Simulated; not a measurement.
**LiHgW: one candidate of a structure search**

The task: take a trial cell of LiHgW to zero force and stress.

Method: DFT PBE, scalar-relativistic, plane waves, PAW.

**1. The system as given**

It takes space group P-6m2 (No. 187, hexagonal). The conventional cell has a = 4.077 Å, b = 4.077 Å, c = 4.069 Å, α = 90.00°, β = 90.00°, γ = 120.00°. Li (site symmetry -6m2) is surrounded by 3 Hg at 2.35 Å. Hg (site symmetry -6m2) has 3 Li at 2.35 Å as nearest neighbours. W (site symmetry -6m2) is surrounded by 6 Li at 3.11 Å and 6 Hg at 3.11 Å.

As a file:

```cif
data_structure
_symmetry_space_group_name_H-M 'P 1'
_symmetry_Int_Tables_number 1
_cell_length_a 4.0769
_cell_length_b 4.0769
_cell_length_c 4.0686
_cell_angle_alpha 90.000
_cell_angle_beta 90.000
_cell_angle_gamma 120.000
_cell_volume 58.57
loop_
_atom_site_label
_atom_site_type_symbol
_atom_site_fract_x
_atom_site_fract_y
_atom_site_fract_z
_atom_site_occupancy
Li1 Li 0.00000 0.00000 0.50000 1
Hg1 Hg 0.33333 0.66667 0.50000 1
W1 W 0.66667 0.33333 0.00000 1
```

A structure generator made this guess: species swapped into a database cell of TbZnSi (P-6m2, No. 187), with W on the Tb sites, Li on the Zn sites and Hg on the Si sites. The dimensions are guesses.

**2. A first look at the guess**

File input.yaml:

```yaml
crystal:
  lattice:
    - [4.0769459, 0.0, 0.0]
    - [-2.03847295, 3.53073872, 0.0]
    - [0.0, 0.0, 4.06864724]
  atoms:
    - { symbol: Li, position: [0.0, 0.0, 0.5] }
    - { symbol: Hg, position: [0.33333333, 0.66666667, 0.5] }
    - { symbol: W, position: [0.66666667, 0.33333333, 0.0] }
basis:
  ecutwfc: 420
kpoints:
  mp_grid: { grid: [6, 6, 4] }
hamiltonian:
  xc: pbe
scf:
  occupations: { method: gaussian, width: 0.1 }
  lower_state_search: "off"
output:
  forces: true
  stress: true
  eigenvalues: true
```

On the command line:

```bash
$ dft run input.yaml --threads 1 --pin off --max-ram 2048MiB --backend cpu --events-out ev --progress --plain --runs-dir out
```

Output, shortened:

```text
Warning: RAYON_NUM_THREADS=1 ignored (pool sized by the plan → 1); use --threads N
[...]
Pseudopotentials: kind: paw
Pseudopotential: Li, paw, valence charge 3, recommended cutoff 420 eV (normal), Li.paw
Pseudopotential: Hg, paw, valence charge 20, recommended cutoff 420 eV (normal), Hg.paw
Pseudopotential: W, paw, valence charge 14, recommended cutoff 420 eV (normal), W.paw
Functional definition: PBE
[...]
Crystal: 3 atoms, lattice volume = 58.567 Å³
Basis set: ecut = 420 eV, 1165 PW (Γ), exchange–correlation on 60×60×60 points (8 copies of the dense FFT grid, shifted against one another)
Bands: 23, of which v1, the nominal top of the filled ones, is band 19 counted from 1 (18 counted from 0)
Symmetry: 12 space group operations
[...]
SCF iter   6: F=-24398.966273 eV  HF=-24398.966273 eV  |F-HF|=1.22e-8  |Δ(HF+E_count)|=   1.56e-7  Δρ=7.79e-6  dr2=4.39e-8  ethr=2.70e-10  ⟨swp⟩=6.2  Hψ=1923  notcnv=0
[...]
SCF converged after 6 iterations
Free energy (F): -24398.966273 eV
[...]
E sigma→0 (E₀):  -24398.959628 eV
Entropy (-TS):   -0.013290 eV (-4.430 meV/atom)
Fermi energy:    11.834500 eV
[...]
--- Forces (eV/Å), atoms counted from 1 ---
  atom   1  Li     0.00000000    -0.00000000     0.00000000
  atom   2  Hg     0.00000000     0.00000000     0.00000000
  atom   3  W     -0.00000000     0.00000000     0.00000000
[...]
--- Stress (GPa, compression-positive) ---
       -7.940400       0.000000       0.000000
        0.000000      -7.940400       0.000000
        0.000000       0.000000     -19.717155
  P = ⅓ Tr σ = -11.8660 GPa (-118.660 kbar)
--- Band table (eV; the first three rows and the last of 21) ---
[... band rows left out ...]
[...]
```

Run time: 2.5 s. Hardware: 1 thread of Arm Neoverse V1, shared host; peak memory 0.33 GiB.

The probe gives pressure -11.9 GPa, largest force 0.00 eV/Å, gap on this mesh none (metal). A cheap, loose relaxation comes first.

**3. Coarse relaxation**

Edit input.yaml of step 2 so:

```diff
@@ -22 +22,6 @@
   eigenvalues: true
+relax:
+  adjacent_minimum: "off"
+  f_tol: 0.04
+  max_steps: 70
+  cell: { stress_tol: 0.4 }
```

On the command line:

```bash
$ dft run input.yaml --threads 1 --pin off --max-ram 2048MiB --backend cpu --events-out ev --progress --plain --runs-dir out
```

Output:

```text
Warning: RAYON_NUM_THREADS=1 ignored (pool sized by the plan → 1); use --threads N
Engine: dft, aarch64-unknown-linux-gnu
[... 5 set-up lines as earlier in the session ...]
  parameter kappa = 0.804
  parameter beta = 0.06672455060314922
  exchange = pbe_x(kappa = kappa, mu = beta*pi^2/3)
  correlation = pbe_c(beta = beta)
Crystal: 3 atoms, lattice volume = 58.567 Å³
Basis set: ecut = 420 eV, 1165 PW (Γ), exchange–correlation on 60×60×60 points (8 copies of the dense FFT grid, shifted against one another)
Bands: 23, of which v1, the nominal top of the filled ones, is band 19 counted from 1 (18 counted from 0)
[... 1 set-up line as earlier in the session ...]
Space group: P-6m2 (ITA 187), of the structure as read, at distance tolerance 3.9e-5 Å
k-points: 21 of 144 (time reversal used)
Non-local potential: Li, projectors of the file, l = 0: 3, l = 1: 2, l = 2: 1
Non-local potential: Hg, projectors of the file, l = 0: 3, l = 1: 2, l = 2: 2, l = 3: 1
Non-local potential: W, projectors of the file, l = 0: 3, l = 1: 2, l = 2: 2, l = 3: 1
PAW form: soft (Blöchl's): semilocal exchange-correlation on the pseudo side does not see the compensation charge
PAW one-centre angular grid: Li, 110 points (default); XC on 64 Gauss nodes
PAW one-centre angular grid: Hg, 590 points (default); XC on 64 Gauss nodes
PAW one-centre angular grid: W, 590 points (default); XC on 64 Gauss nodes
Initial density: superposition of atomic densities (neutral atoms: chi_scale 0, normalization atom), corrected by the library's trained network
Initial wavefunctions: pseudopotential atomic-orbital guess
Functional: x = pbe(κ = 0.804, μ = 0.2195149727645171), c = pbe(β = 0.06672455060314922)
SCF iter   1: F=—  HF=-24398.968883 eV  |F-HF|=—  |Δ(HF+E_count)|=         —  Δρ=5.07e-3  dr2=2.67e-2  ethr=1.77e-3  ⟨swp⟩=5.0  Hψ=1833  notcnv=0
preconditioner: auto → Kerker (q_TF=auto, 2.527 Å⁻¹)  [metal: Δε(μ)=0.028 eV  Ē_g=6.898 eV  σ=0.100 eV  W_gap=0.16  n_scr=20 (ndim 8)  ℏωp=21.1 eV  f_vac=0.000  D(μ)=2.62/eV (n_scr^D=20)]
SCF iter   2: F=—  HF=-24398.965960 eV  |F-HF|=—  |Δ(HF+E_count)|=   2.92e-3  Δρ=2.21e-3  dr2=2.76e-3  ethr=7.21e-5  ⟨swp⟩=1.3  Hψ=662  notcnv=0
SCF iter   3: F=—  HF=-24398.966155 eV  |F-HF|=—  |Δ(HF+E_count)|=   1.95e-4  Δρ=9.47e-4  dr2=3.48e-4  ethr=7.46e-6  ⟨swp⟩=2.0  Hψ=530  notcnv=0
SCF iter   4: F=—  HF=-24398.966277 eV  |F-HF|=—  |Δ(HF+E_count)|=   1.22e-4  Δρ=1.35e-4  dr2=1.07e-5  ethr=9.41e-7  ⟨swp⟩=2.3  Hψ=668  notcnv=0
SCF iter   5: F=—  HF=-24398.966272 eV  |F-HF|=—  |Δ(HF+E_count)|=   4.95e-6  Δρ=3.57e-5  dr2=6.08e-7  ethr=2.90e-8  ⟨swp⟩=2.1  Hψ=591  notcnv=0
SCF iter   6: F=-24398.966273 eV  HF=-24398.966273 eV  |F-HF|=1.22e-8  |Δ(HF+E_count)|=   1.56e-7  Δρ=7.79e-6  dr2=4.39e-8  ethr=2.70e-10  ⟨swp⟩=6.2  Hψ=1923  notcnv=0
SCF 1 converged in 6 iterations: F = -24398.966273 eV  dr2 = 4.39e-8
relax step   1: F+E_penalty+E_count = -24398.96627256 eV  Δ(F+E_penalty+E_count) = +0.000e0 eV  max|allowed force component| = 3.392e-17 eV/Å  Δτ_max = 0.0000 Å  P = -11.866 GPa  Ω = 58.567 Å³  (6 SCF iters, dr2 threshold 1.00e-7 eV, accepted)
Crystal: 3 atoms, lattice volume = 54.056 Å³
Basis set: ecut = 420 eV, 1057 PW (Γ), exchange–correlation on 60×60×60 points (8 copies of the dense FFT grid, shifted against one another)
Initial density: handed on by an earlier stage of this run
Initial wavefunctions: those handed on with the density
iter 1 solved again at ethr=7.89e-5 eV; its pass at ethr=3.10e-3 eV (dr2=2.92e-2 eV) is discarded
SCF iter   1: F=—  HF=-24399.361467 eV  |F-HF|=—  |Δ(HF+E_count)|=         —  Δρ=5.82e-3  dr2=2.92e-2  ethr=7.89e-5  ⟨swp⟩=1.0  Hψ=2423  notcnv=0
preconditioner: auto → Kerker (q_TF=auto, 2.561 Å⁻¹)  [metal: Δε(μ)=0.043 eV  Ē_g=7.192 eV  σ=0.100 eV  W_gap=0.23  n_scr=20 (ndim 8)  ℏωp=22.0 eV  f_vac=0.000  D(μ)=2.19/eV (n_scr^D=20)]
SCF iter   2: F=—  HF=-24399.354654 eV  |F-HF|=—  |Δ(HF+E_count)|=   6.81e-3  Δρ=2.91e-3  dr2=8.08e-3  ethr=7.89e-5  ⟨swp⟩=2.0  Hψ=666  notcnv=0
SCF iter   3: F=—  HF=-24399.352150 eV  |F-HF|=—  |Δ(HF+E_count)|=   2.50e-3  Δρ=8.73e-4  dr2=7.60e-4  ethr=2.18e-5  ⟨swp⟩=2.0  Hψ=661  notcnv=0
SCF iter   4: F=—  HF=-24399.351912 eV  |F-HF|=—  |Δ(HF+E_count)|=   2.38e-4  Δρ=2.19e-4  dr2=4.31e-5  ethr=2.05e-6  ⟨swp⟩=2.0  Hψ=630  notcnv=0
SCF iter   5: F=—  HF=-24399.351885 eV  |F-HF|=—  |Δ(HF+E_count)|=   2.73e-5  Δρ=7.43e-5  dr2=5.06e-6  ethr=1.16e-7  ⟨swp⟩=2.1  Hψ=633  notcnv=0
SCF iter   6: F=—  HF=-24399.351884 eV  |F-HF|=—  |Δ(HF+E_count)|=   5.97e-7  Δρ=3.00e-5  dr2=5.05e-7  ethr=1.37e-8  ⟨swp⟩=2.1  Hψ=669  notcnv=0
SCF iter   7: F=-24399.351884 eV  HF=-24399.351884 eV  |F-HF|=8.92e-9  |Δ(HF+E_count)|=   5.69e-8  Δρ=7.00e-6  dr2=2.72e-8  ethr=8.11e-10  ⟨swp⟩=5.2  Hψ=1822  notcnv=0
SCF 2 converged in 7 iterations: F = -24399.351884 eV  dr2 = 2.72e-8
relax step   2: F+E_penalty+E_count = -24399.35188431 eV  Δ(F+E_penalty+E_count) = -3.856e-1 eV  max|allowed force component| = 7.864e-17 eV/Å  Δτ_max = 0.0000 Å  P = -7.969 GPa  Ω = 54.056 Å³  energy of the carried Pulay correction = +1.013e-3 eV  (7 SCF iters, dr2 threshold 3.00e-7 eV, accepted)
Crystal: 3 atoms, lattice volume = 50.710 Å³
Basis set: ecut = 420 eV, 997 PW (Γ), exchange–correlation on 60×60×60 points (8 copies of the dense FFT grid, shifted against one another)
iter 1 solved again at ethr=5.89e-5 eV; its pass at ethr=3.10e-3 eV (dr2=2.18e-2 eV) is discarded
SCF iter   1: F=—  HF=-24399.603253 eV  |F-HF|=—  |Δ(HF+E_count)|=         —  Δρ=5.24e-3  dr2=2.13e-2  ethr=5.89e-5  ⟨swp⟩=2.2  Hψ=2685  notcnv=0
preconditioner: auto → Kerker (q_TF=auto, 2.589 Å⁻¹)  [metal: Δε(μ)=0.033 eV  Ē_g=7.539 eV  σ=0.100 eV  W_gap=0.18  n_scr=20 (ndim 8)  ℏωp=22.7 eV  f_vac=0.000  D(μ)=2.56/eV (n_scr^D=20)]
SCF iter   2: F=—  HF=-24399.598366 eV  |F-HF|=—  |Δ(HF+E_count)|=   4.89e-3  Δρ=2.76e-3  dr2=6.36e-3  ethr=5.76e-5  ⟨swp⟩=2.3  Hψ=581  notcnv=0
SCF iter   3: F=—  HF=-24399.596330 eV  |F-HF|=—  |Δ(HF+E_count)|=   2.04e-3  Δρ=7.96e-4  dr2=6.14e-4  ethr=1.72e-5  ⟨swp⟩=2.0  Hψ=653  notcnv=0
SCF iter   4: F=—  HF=-24399.596129 eV  |F-HF|=—  |Δ(HF+E_count)|=   2.01e-4  Δρ=2.39e-4  dr2=4.57e-5  ethr=1.66e-6  ⟨swp⟩=2.0  Hψ=664  notcnv=0
SCF iter   5: F=—  HF=-24399.596119 eV  |F-HF|=—  |Δ(HF+E_count)|=   1.01e-5  Δρ=8.84e-5  dr2=5.24e-6  ethr=1.24e-7  ⟨swp⟩=2.0  Hψ=710  notcnv=0
SCF iter   6: F=—  HF=-24399.596118 eV  |F-HF|=—  |Δ(HF+E_count)|=   7.64e-7  Δρ=2.87e-5  dr2=4.15e-7  ethr=1.42e-8  ⟨swp⟩=2.3  Hψ=695  notcnv=0
SCF iter   7: F=-24399.596118 eV  HF=-24399.596118 eV  |F-HF|=1.03e-8  |Δ(HF+E_count)|=   7.49e-8  Δρ=6.85e-6  dr2=2.65e-8  ethr=8.11e-10  ⟨swp⟩=5.2  Hψ=1920  notcnv=0
SCF 3 converged in 7 iterations: F = -24399.596118 eV  dr2 = 2.65e-8
relax step   3: F+E_penalty+E_count = -24399.59611803 eV  Δ(F+E_penalty+E_count) = -2.442e-1 eV  max|allowed force component| = 4.009e-17 eV/Å  Δτ_max = 0.0000 Å  P = -3.105 GPa  Ω = 50.710 Å³  energy of the carried Pulay correction = +1.815e-3 eV  (7 SCF iters, dr2 threshold 3.00e-7 eV, accepted)
[... from here on, the SCF cycles and remarks between the steps are left out ...]
relax step   4: F+E_penalty+E_count = -24399.80579764 eV  Δ(F+E_penalty+E_count) = -2.097e-1 eV  max|allowed force component| = 4.009e-17 eV/Å  Δτ_max = 0.0000 Å  P = +0.942 GPa  Ω = 48.699 Å³  energy of the carried Pulay correction = +2.314e-3 eV  (6 SCF iters, dr2 threshold 3.00e-7 eV, accepted)
relax step   5: F+E_penalty+E_count = -24400.12708627 eV  Δ(F+E_penalty+E_count) = -3.213e-1 eV  max|allowed force component| = 3.277e-17 eV/Å  Δτ_max = 0.0000 Å  P = +1.492 GPa  Ω = 48.205 Å³  energy of the carried Pulay correction = +2.428e-3 eV  (6 SCF iters, dr2 threshold 3.00e-7 eV, accepted)
relax step   6: F+E_penalty+E_count = -24400.40252100 eV  Δ(F+E_penalty+E_count) = -2.754e-1 eV  max|allowed force component| = 3.469e-17 eV/Å  Δτ_max = 0.0000 Å  P = +3.173 GPa  Ω = 47.541 Å³  energy of the carried Pulay correction = +2.587e-3 eV  (6 SCF iters, dr2 threshold 3.00e-7 eV, accepted)
relax step   7: F+E_penalty+E_count = -24400.54512273 eV  Δ(F+E_penalty+E_count) = -1.426e-1 eV  max|allowed force component| = 5.551e-17 eV/Å  Δτ_max = 0.0000 Å  P = +3.733 GPa  Ω = 47.961 Å³  energy of the carried Pulay correction = +2.457e-3 eV  (6 SCF iters, dr2 threshold 3.00e-7 eV, accepted)
relax step   8: F+E_penalty+E_count = -24400.42141503 eV  Δ(F+E_penalty+E_count) = +1.237e-1 eV  max|allowed force component| = 3.238e-17 eV/Å  Δτ_max = 0.0000 Å  P = -8.629 GPa  Ω = 54.313 Å³  energy of the carried Pulay correction = +8.715e-4 eV  (6 SCF iters, dr2 threshold 3.00e-7 eV, rejected (line search))
relax step   9: F+E_penalty+E_count = -24400.56449561 eV  Δ(F+E_penalty+E_count) = -1.937e-2 eV  max|allowed force component| = 2.776e-17 eV/Å  Δτ_max = 0.0000 Å  P = -0.127 GPa  Ω = 49.634 Å³  energy of the carried Pulay correction = +2.019e-3 eV  (7 SCF iters, accepted)
relax step  10: F+E_penalty+E_count = -24400.56467286 eV  Δ(F+E_penalty+E_count) = -1.772e-4 eV  max|allowed force component| = 6.168e-17 eV/Å  Δτ_max = 0.0000 Å  P = +0.018 GPa  Ω = 49.632 Å³  energy of the carried Pulay correction = +2.019e-3 eV  (6 SCF iters, dr2 threshold 3.00e-7 eV, accepted)
Basis set: ecut = 420 eV, 963 PW (Γ), exchange–correlation on 60×60×40 points (8 copies of the dense FFT grid, shifted against one another)
Initial wavefunctions: pseudopotential atomic-orbital guess (no wavefunctions were taken with the density)
iter 1 solved again at ethr=3.47e-8 eV; its pass at ethr=3.10e-3 eV (dr2=1.28e-5 eV) is discarded
SCF iter   1: F=—  HF=-24400.565316 eV  |F-HF|=—  |Δ(HF+E_count)|=         —  Δρ=6.49e-4  dr2=9.13e-6  ethr=3.47e-8  ⟨swp⟩=3.3  Hψ=3101  notcnv=0
preconditioner: auto → none  [metal: Δε(μ)=0.029 eV  Ē_g=7.941 eV  σ=0.100 eV  W_gap=0.16  n_scr=8 (ndim 8)  ℏωp=23.0 eV  f_vac=0.000  D(μ)=5.09/eV (n_scr^D=68)]
SCF iter   2: F=—  HF=-24400.565804 eV  |F-HF|=—  |Δ(HF+E_count)|=   4.88e-4  Δρ=3.22e-4  dr2=2.12e-6  ethr=2.47e-8  ⟨swp⟩=2.3  Hψ=753  notcnv=0
SCF iter   3: F=—  HF=-24400.566000 eV  |F-HF|=—  |Δ(HF+E_count)|=   1.96e-4  Δρ=4.86e-5  dr2=2.68e-7  ethr=5.73e-9  ⟨swp⟩=2.0  Hψ=758  notcnv=0
SCF iter   4: F=—  HF=-24400.566003 eV  |F-HF|=—  |Δ(HF+E_count)|=   3.31e-6  Δρ=4.73e-6  dr2=4.92e-9  ethr=7.24e-10  ⟨swp⟩=2.1  Hψ=745  notcnv=0
iter 5 did not close the SCF: its close was put off for the readings that it lacked (scf_convergence_deferred on its scf_iter line)
SCF iter   5: F=-24400.566003 eV  HF=-24400.566003 eV  |F-HF|=1.34e-9  |Δ(HF+E_count)|=   1.64e-8  Δρ=1.40e-6  dr2=3.17e-10  ethr=1.33e-11  ⟨swp⟩=2.7  Hψ=795  notcnv=0
SCF iter   6: F=-24400.566003 eV  HF=-24400.566003 eV  |F-HF|=2.55e-11  |Δ(HF+E_count)|=   1.45e-9  Δρ=3.40e-7  dr2=5.72e-11  ethr=1.00e-12  ⟨swp⟩=2.0  Hψ=1629  notcnv=0
SCF 11 converged in 6 iterations: F = -24400.566003 eV  dr2 = 5.72e-11
relax step  11: F+E_penalty+E_count = -24400.56600307 eV  Δ(F+E_penalty+E_count) = -1.330e-3 eV  max|allowed force component| = 5.705e-17 eV/Å  Δτ_max = 0.0000 Å  P = +0.083 GPa  Ω = 49.632 Å³  stress off target by 9.04e-2 GPa  SCF on the basis re-selected at this cell (its energy is not comparable with the rows above)  (6 SCF iters)
basis re-selected at this cell: Δ(F+E_penalty+E_count) = -1.330e-3 eV, ΔP = +0.065 GPa vs the last step (what re-selecting the basis moved, of the pressure what is left beyond the Pulay correction that the steps carried, after the strain that the cell walked since its last selection, with what the two solves' SCF thresholds leave and, on support functions, any second-order correction that the steps lacked; it is no measure of the basis error at this ecutwfc). The dense FFT grid was sized anew with the basis: this SCF ran on 30×30×20 points, the steps before it on 30×30×30, so part of this shift can come from that change (see relax.cell in the input reference). This SCF's stress stands 9.04e-2 GPa from its target on what of the cell is left free (relax.cell.stress_tol is 4.00e-1 GPa) and its largest allowed force component is 5.71e-17 eV/Å (relax.f_tol is 4.00e-2 eV/Å): within both
SCF converged after 6 iterations
Free energy (F): -24400.566003 eV
Harris-Foulkes:  -24400.566003 eV  (|F-HF|=2.55e-11)
Internal energy: -24400.540561 eV  (E = F + TS)
E sigma→0 (E₀):  -24400.553282 eV
Entropy (-TS):   -0.025442 eV (-8.481 meV/atom)
Fermi energy:    15.068292 eV
--- Per-component energies (eV) ---
  E_band       = -620.897929
  E_kinetic    = 1073.533311
  E_local      = -3702.238427  (includes V_loc(G=0)·N_el)
  E_nonlocal   = 38.445968
  E_hartree    = 1529.566069
  E_xc         = -497.481326
  E_vxc        = -514.326555  (∫ρ·V_xc dr)
  E_paw        = -18525.849517  (= ΣΔE_a)
  E_vpaw       = -575.445322  (= ΣTr[D̂ρ^β])
  E_aug_tail   = 0.000908  (compensation charges beyond the density's cutoff)
  E_ewald      = -4316.517547
  E_smearing   = -0.025442  (= −TS)
  E_closure    = 0.000000  (closes the sum)
  Σ components = -24400.566003   (vs F -24400.566003, Δ=0.00e0)
--- Forces (eV/Å), atoms counted from 1 ---
  atom   1  Li    -0.00000000    -0.00000000     0.00000000
  atom   2  Hg    -0.00000000    -0.00000000     0.00000000
  atom   3  W      0.00000000     0.00000000     0.00000000
  max |Σ_I F_I| component: 7.40e-17 eV/Å
--- Stress (GPa, compression-positive) ---
        0.090391      -0.000000       0.000000
        0.000000       0.090391       0.000000
        0.000000       0.000000       0.067391
  P = ⅓ Tr σ = 0.0827 GPa (0.827 kbar)
--- Band table (eV; the first three rows and the last of 21) ---
  k-point 0: bands = ["-100.3296", "-58.9386", "-48.7547", "-48.7547", "-48.6917", "-30.0232", "-23.2548", "-23.2548", "-22.6570", "5.9252", "6.8095", "7.4865", "7.4865", "8.3898", "8.3898", "12.8086", "12.8471", "12.8471", "17.2590", "17.2590", "19.1790", "19.1790", "19.3355"]
  k-point 1: bands = ["-100.3282", "-58.9227", "-48.7512", "-48.7512", "-48.7341", "-30.0165", "-23.2255", "-23.2255", "-22.9409", "7.4556", "7.4556", "7.5064", "7.6208", "7.6208", "7.6324", "14.0282", "14.0282", "14.4341", "15.2278", "15.2278", "18.3599", "21.4501", "21.4501"]
  k-point 2: bands = ["-100.3269", "-58.9068", "-48.7763", "-48.7476", "-48.7476", "-30.0098", "-23.2140", "-23.1960", "-23.1960", "6.9885", "6.9885", "7.4553", "7.4553", "8.2351", "11.0125", "12.9038", "13.9787", "13.9787", "15.6797", "15.6797", "20.4554", "20.4554", "20.5735"]
  k-point 20: bands = ["-100.3269", "-58.9068", "-48.7765", "-48.7478", "-48.7478", "-30.0091", "-23.2128", "-23.1994", "-23.1978", "6.8850", "7.0482", "7.8385", "7.8535", "8.1423", "11.9015", "12.3554", "13.4735", "14.3376", "15.6980", "16.2435", "17.3016", "18.0753", "18.8146"]
--- Relaxed structure (10 steps of the walk, 9 accepted, 1 SCFs on fresh bases) ---
  F+E_penalty+E_count = -24400.56600307 eV   max|allowed force component| = 5.705e-17 eV/Å   (the final SCF, on the basis selected at the relaxed cell)
  cell:  # Å, volume = 49.6319 Å³
    - [4.471262897312355, -3.5720143400083985e-33, 0.0]
    - [-2.2356314486561777, 3.872227256071312, 0.0]
    - [0.0, 0.0, 2.8666184171553994]
  atoms:
    - { symbol: Li, position: [-2.6371622759564285e-34, -6.140382540157764e-34, 0.5] }
    - { symbol: Hg, position: [0.3333333333333334, 0.6666666666666669, 0.5] }
    - { symbol: W, position: [0.6666666666666667, 0.3333333333333334, 0.0] }
```

Run time: 36 s. Hardware: 1 thread of Arm Neoverse V1, shared host; peak memory 0.35 GiB.

Relaxation path:

| step | energy from step 1 (eV/cell) | largest force component (eV/Å) | pressure (GPa) | volume (Å³) |
| --- | --- | --- | --- | --- |
| 1 | 0.0000 | 0.0000 | -11.87 | 58.57 |
| 2 | -0.3856 | 0.0000 | -7.97 | 54.06 |
| 3 | -0.6298 | 0.0000 | -3.10 | 50.71 |
| 4 | -0.8395 | 0.0000 | 0.94 | 48.70 |
| 5 | -1.1608 | 0.0000 | 1.49 | 48.20 |
| 6 | -1.4362 | 0.0000 | 3.17 | 47.54 |
| 7 | -1.5789 | 0.0000 | 3.73 | 47.96 |
| 8 | -1.4551 | 0.0000 | -8.63 | 54.31 |
| 9 | -1.5982 | 0.0000 | -0.13 | 49.63 |
| 10 | -1.5984 | 0.0000 | 0.02 | 49.63 |
| 11 | -1.5997 | 0.0000 | 0.08 | 49.63 |

Step 1 is the start. Step 11 repeats the geometry before it on a plane-wave basis chosen anew for that cell, so its energy need not be comparable with the rows above. Step 8 was tried and not accepted.

|  | before | after | change |
| --- | --- | --- | --- |
| a (Å) | 4.077 | 4.471 | +9.7 % |
| b (Å) | 4.077 | 4.471 | +9.7 % |
| c (Å) | 4.069 | 2.867 | -29.5 % |
| volume (Å³/atom) | 19.52 | 16.54 | -15.3 % |
| shortest distance (Å) | 2.354 | 2.581 | +9.7 % |
| space group (0.01 Å) | P-6m2 | P-6m2 | same |

The run keeps the 12 symmetry operations of the start, so it could not have lowered the symmetry.

**4. Coarse relaxation, continued**

The end of the coarse run is made exact in the group found at a tolerance of 0.06 Å and reduced to its primitive cell.

File input.yaml:

```yaml
crystal:
  lattice:
    - [4.4712628973, 0.0, 0.0]
    - [-2.2356314487, 3.8722272561, 0.0]
    - [0.0, 0.0, 2.8666184172]
  atoms:
    - { symbol: Li, position: [0.0, 0.0, 0.5] }
    - { symbol: Hg, position: [0.3333333333, 0.6666666667, 0.5] }
    - { symbol: W, position: [0.6666666667, 0.3333333333, 0.0] }
basis:
  ecutwfc: 420
kpoints:
  mp_grid: { grid: [6, 6, 6] }
hamiltonian:
  xc: pbe
scf:
  occupations: { method: gaussian, width: 0.1 }
  lower_state_search: "off"
output:
  forces: true
  stress: true
  eigenvalues: true
relax:
  adjacent_minimum: "off"
  f_tol: 0.04
  max_steps: 70
  cell: { stress_tol: 0.4 }
```

On the command line:

```bash
$ dft run input.yaml --threads 1 --pin off --max-ram 2048MiB --backend cpu --events-out ev --progress --plain --runs-dir out
```

Output, shortened:

```text
[...]
relax step   6: F+E_penalty+E_count = -24400.68687130 eV  Δ(F+E_penalty+E_count) = -1.482e-4 eV  max|allowed force component| = 3.778e-17 eV/Å  Δτ_max = 0.0000 Å  P = +0.222 GPa  Ω = 50.344 Å³  stress off target by 3.61e-1 GPa  SCF on the basis re-selected at this cell (its energy is not [...]
SCF converged after 6 iterations
Free energy (F): -24400.686871 eV
[...]
E sigma→0 (E₀):  -24400.675069 eV
[...]
  cell:  # Å, volume = 50.3438 Å³
    - [4.632926476460609, 2.9911290905653626e-11, 1.5766115389068297e-18]
    - [-2.3164632382562083, 4.012232022465461, -7.883057694622288e-19]
    - [1.0107980179171574e-18, 1.402146866016511e-33, 2.708345823509528]
  atoms:
    - { symbol: Li, position: [8.907425992790966e-34, 6.134230872765341e-34, 0.5] }
    - { symbol: Hg, position: [0.33333333333333326, 0.6666666666666666, 0.5] }
    - { symbol: W, position: [0.6666666666666667, 0.3333333333333333, 1.4444474582904269e-34] }
```

Run time: 23 s. Hardware: 1 thread of Arm Neoverse V1, shared host; peak memory 0.35 GiB.

[end of part 1 of 2]
